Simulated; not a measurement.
# Ionising zirconium step by step, Zr to Zr¹⁹⁺

Aim: the successive ionisation energies of zirconium, each ion in the ground configuration that NIST lists, set against the tabulated values. Each value is a difference of total energies (Δ-SCF).

Program: a radial shooting solver on a logarithmic mesh, Libxc functionals. Level of theory: scalar-relativistic Kohn-Sham, BLYP, spin-polarised, spherical densities, finite nucleus; open shells are filled with parallel spins first. These are calculated values, not measurements, unless marked.

## (1) Starting point

| Quantity | Value |
| --- | --- |
| element | zirconium (Z = 40) |
| charges | 0 to 19 |
| first configuration | [Kr] 4d2 5s2 |
| last configuration | [Ar] 3d3 |

Outer shells as boxes (Hund's rule):

Zr
```
[Kr] core
4d [↑ ][↑ ][  ][  ][  ]
5s [↑↓]
```

Zr¹⁹⁺
```
[Ar] core
3d [↑ ][↑ ][↑ ][  ][  ]
```

## (2) Zr, [Kr] 4d2 5s2

Input:

```text
Z 40
configuration [Kr] 4d2 5s2
relativity scalar-relativistic
functional b88,lyp
spin polarised
nucleus finite rms 4.2694 fm
c 137.035999084
```

## (3) Zr⁺, [Kr] 4d2 5s1

Changes since step 2:

```diff
@@ -1,3 +1,3 @@
 Z 40
-configuration [Kr] 4d2 5s2
+configuration [Kr] 4d2 5s1
 relativity scalar-relativistic
```

## (4) Zr²⁺, [Kr] 4d2

Changes since step 3:

```diff
@@ -1,3 +1,3 @@
 Z 40
-configuration [Kr] 4d2 5s1
+configuration [Kr] 4d2
 relativity scalar-relativistic
```

## (5) Zr³⁺, [Kr] 4d1

Changes since step 4:

```diff
@@ -1,3 +1,3 @@
 Z 40
-configuration [Kr] 4d2
+configuration [Kr] 4d1 5s0 5p0
 relativity scalar-relativistic
```

## (6) Zr⁴⁺, [Kr]

Changes since step 5:

```diff
@@ -1,3 +1,3 @@
 Z 40
-configuration [Kr] 4d1 5s0 5p0
+configuration [Kr]
 relativity scalar-relativistic
```

## (7) Zr⁵⁺, [Ar] 3d10 4s2 4p5

Changes since step 6:

```diff
@@ -1,3 +1,3 @@
 Z 40
-configuration [Kr]
+configuration [Ar] 3d10 4s2 4p5
 relativity scalar-relativistic
```

## (8) Zr⁶⁺, [Ar] 3d10 4s2 4p4

Input:

```text
Z 40
configuration [Ar] 3d10 4s2 4p4 5s0 4d0
relativity scalar-relativistic
functional b88,lyp
spin polarised
nucleus finite rms 4.2694 fm
c 137.035999084
```

## (9) Zr⁷⁺, [Ar] 3d10 4s2 4p3

Input:

```text
Z 40
configuration [Ar] 3d10 4s2 4p3
relativity scalar-relativistic
functional b88,lyp
spin polarised
nucleus finite rms 4.2694 fm
c 137.035999084
```

## (10) Zr⁸⁺, [Ar] 3d10 4s2 4p2

Input:

```text
Z 40
configuration [Ar] 3d10 4s2 4p2 5s0 4d0
relativity scalar-relativistic
functional b88,lyp
spin polarised
nucleus finite rms 4.2694 fm
c 137.035999084
```

## (11) Zr⁹⁺, [Ar] 3d10 4s2 4p1

Input:

```text
Z 40
configuration [Ar] 3d10 4s2 4p1 5s0 4d0
relativity scalar-relativistic
functional b88,lyp
spin polarised
nucleus finite rms 4.2694 fm
c 137.035999084
```

## (12) Zr¹⁰⁺, [Ar] 3d10 4s2

Input:

```text
Z 40
configuration [Ar] 3d10 4s2
relativity scalar-relativistic
functional b88,lyp
spin polarised
nucleus finite rms 4.2694 fm
c 137.035999084
```

## (13) Zr¹¹⁺, [Ar] 3d10 4s1

Changes since step 12:

```diff
@@ -1,3 +1,3 @@
 Z 40
-configuration [Ar] 3d10 4s2
+configuration [Ar] 3d10 4s1
 relativity scalar-relativistic
```

## (14) Zr¹²⁺, [Ar] 3d10

Changes since step 13:

```diff
@@ -1,3 +1,3 @@
 Z 40
-configuration [Ar] 3d10 4s1
+configuration [Ar] 3d10
 relativity scalar-relativistic
```

## (15) Zr¹³⁺, [Ar] 3d9

Changes since step 14:

```diff
@@ -1,3 +1,3 @@
 Z 40
-configuration [Ar] 3d10
+configuration [Ar] 3d9 4s0 4p0
 relativity scalar-relativistic
```

## (16) Zr¹⁴⁺, [Ar] 3d8

Input:

```text
Z 40
configuration [Ar] 3d8 4s0 4p0
relativity scalar-relativistic
functional b88,lyp
spin polarised
nucleus finite rms 4.2694 fm
c 137.035999084
```

## (17) Zr¹⁵⁺, [Ar] 3d7

Changes since step 16:

```diff
@@ -1,3 +1,3 @@
 Z 40
-configuration [Ar] 3d8 4s0 4p0
+configuration [Ar] 3d7
 relativity scalar-relativistic
```

## (18) Zr¹⁶⁺, [Ar] 3d6

Changes since step 17:

```diff
@@ -1,3 +1,3 @@
 Z 40
-configuration [Ar] 3d7
+configuration [Ar] 3d6
 relativity scalar-relativistic
```

## (19) Zr¹⁷⁺, [Ar] 3d5

Changes since step 18:

```diff
@@ -1,3 +1,3 @@
 Z 40
-configuration [Ar] 3d6
+configuration [Ar] 3d5 4s0 4p0
 relativity scalar-relativistic
```

## (20) Zr¹⁸⁺, [Ar] 3d4

Changes since step 19:

```diff
@@ -1,3 +1,3 @@
 Z 40
-configuration [Ar] 3d5 4s0 4p0
+configuration [Ar] 3d4
 relativity scalar-relativistic
```

## (21) Zr¹⁹⁺, [Ar] 3d3

Changes since step 20:

```diff
@@ -1,3 +1,3 @@
 Z 40
-configuration [Ar] 3d4
+configuration [Ar] 3d3 4s0 4p0
 relativity scalar-relativistic
```

Q: Predict the outcome of this session. Wanted: for each run, species; configuration; Δ-SCF; −ε(HOMO); NIST; error.

**Answer**, as computed:

```
species      configuration  Δ-SCF (eV)  −ε(HOMO) (eV)           NIST (eV)  error (%)
     Zr       [Kr] 4d2 5s2       6.569          3.804        6.634 (exp.)       -1.0
    Zr⁺       [Kr] 4d2 5s1      13.398         10.374       13.130 (exp.)       +2.0
   Zr²⁺           [Kr] 4d2      23.007         17.755  23.170 (semi-emp.)       -0.7
   Zr³⁺           [Kr] 4d1      34.342         28.481       34.418 (exp.)       -0.2
   Zr⁴⁺               [Kr]      80.439         72.593   80.35 (semi-emp.)       +0.1
   Zr⁵⁺  [Ar] 3d10 4s2 4p5      96.483         88.407   96.38 (semi-emp.)       +0.1
   Zr⁶⁺  [Ar] 3d10 4s2 4p4      112.94         104.67        112 (theory)       +0.8
   Zr⁷⁺  [Ar] 3d10 4s2 4p3      134.69         125.76   133.7 (semi-emp.)       +0.7
   Zr⁸⁺  [Ar] 3d10 4s2 4p2      152.84         143.75        153 (theory)       -0.1
   Zr⁹⁺  [Ar] 3d10 4s2 4p1      171.14         162.02  172.02 (semi-emp.)       -0.5
  Zr¹⁰⁺      [Ar] 3d10 4s2      216.38         206.76   214.9 (semi-emp.)       +0.7
  Zr¹¹⁺      [Ar] 3d10 4s1      238.82         228.81       236.25 (exp.)       +1.1
  Zr¹²⁺          [Ar] 3d10      427.27         404.41        426 (theory)       +0.3
  Zr¹³⁺           [Ar] 3d9      474.19         450.57        470 (theory)       +0.9
  Zr¹⁴⁺           [Ar] 3d8      522.59         498.25        520 (theory)       +0.5
  Zr¹⁵⁺           [Ar] 3d7      572.38         547.37        573 (theory)       -0.1
  Zr¹⁶⁺           [Ar] 3d6      623.48         597.84        622 (theory)       +0.2
  Zr¹⁷⁺           [Ar] 3d5      691.42         664.20        690 (theory)       +0.2
  Zr¹⁸⁺           [Ar] 3d4      747.03         719.13        745 (theory)       +0.3
```

Reference values: NIST Atomic Spectra Database (exp. measured, semi-emp. semi-empirical, theory a theoretical value adopted there). The steepest step, after dividing by the final charge, comes at Zr⁴⁺ in [Kr], where the value goes from 34.342 to 80.439 eV. There the highest level belongs to another shell. Against the measured or semi-empirical entries the Δ-SCF values err by +0.2 % on average (signed), at worst +2.0 % (Zr⁺). Minus the highest eigenvalue gives 58 to 96 % of the Δ-SCF value along the ladder. Open shells are spherical and high-spin; term and fine-structure splittings are not resolved.

**Sources of the measured values.**

NIST Atomic Spectra Database reports: ionisation energy of Zr 6.63413 eV; ionisation energy of Zr⁺ 13.13 eV; ionisation energy of Zr³⁺ 34.4184 eV; ionisation energy of Zr¹¹⁺ 236.252 ± 0.025 eV.

Time and hardware: 20 timed runs behind this needed 0.14 to 4 s of wall time each (median 0.2 s), on one thread (processor not recorded).
